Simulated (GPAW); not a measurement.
NaFeO3:

```
Fe Na O
1.0
     3.83048    0.00000    0.00000
     0.00000    3.83048    0.00000
     0.00000    0.00000    3.83048
Fe Na O
1 1 3
Direct
  0.50000 0.50000 0.50000
  0.00000 0.00000 0.00000
  0.00000 0.50000 0.50000
  0.50000 0.00000 0.50000
  0.50000 0.50000 0.00000
```

The cell comes from a database or a generator and needn't be the stable form of this composition.

| Quantity | Value |
| --- | --- |
| Program | GPAW 26.7.0 |
| Task | relaxation of cell and atoms |
| Functional | PBEsol |
| Dispersion | D3(BJ) |
| Potentials or basis | PAW data sets generated in the run's folder for this functional |
| Cutoff | 800 eV |
| Basis | pw |
| k mesh | 5 × 5 × 5 |
| Occupations | fermi-dirac, width 0.05 eV |
| Spin | collinear spin, ferromagnetic start |
| Starting moments | [3.0, 0.0, 0.0, 0.0, 0.0] μB |

At the start: pressure -14.9 GPa; volume 11.24 Å³/atom.

**Question.** Where does the relaxation end?

**Answer.** Over 4 steps the energy falls by 62.1 meV/atom and the volume is 9.99 Å³/atom (-11.2 %); space group Pm-3m (No. 221, to 0.05 Å); moment 3.77 μB per cell.

The path:
```
step  energy change (eV)  largest force (eV/Å)  pressure (GPa)  volume (Å³)
   1              0.0000                0.0000          -14.89        56.20
   2             -0.0443                0.0000          -13.98        55.70
   3             -0.3081                0.0000            1.51        49.40
   4             -0.3104                0.0000           -0.25        49.93
```

Final structure:
```cif
data_structure
_symmetry_space_group_name_H-M 'P 1'
_symmetry_Int_Tables_number 1
_cell_length_a 3.6822
_cell_length_b 3.6822
_cell_length_c 3.6822
_cell_angle_alpha 90.000
_cell_angle_beta 90.000
_cell_angle_gamma 90.000
_cell_volume 49.93
loop_
_atom_site_label
_atom_site_type_symbol
_atom_site_fract_x
_atom_site_fract_y
_atom_site_fract_z
_atom_site_occupancy
Fe1 Fe 0.50000 0.50000 0.50000 1
Na1 Na 0.00000 0.00000 0.00000 1
O1 O 0.00000 0.50000 0.50000 1
O2 O 0.50000 0.00000 0.50000 1
O3 O 0.50000 0.50000 0.00000 1
```

Caveat: each step starts from the last one's moments, so a moment once lost doesn't come back; the real-space grid changes only in steps as the cell moves; a cell with one magnetic atom can't hold antiferromagnetic order, which such compounds often take; pairwise dispersion overbinds metals, which lowers pressure and volume.

Time and hardware: the PBEsol+D3(BJ) cell relaxation behind this (5 atoms in its input) took 3.4 min (wall time) on one thread of Intel Xeon Platinum 8259CL (Skylake/Cascade Lake). The host was shared with other jobs.
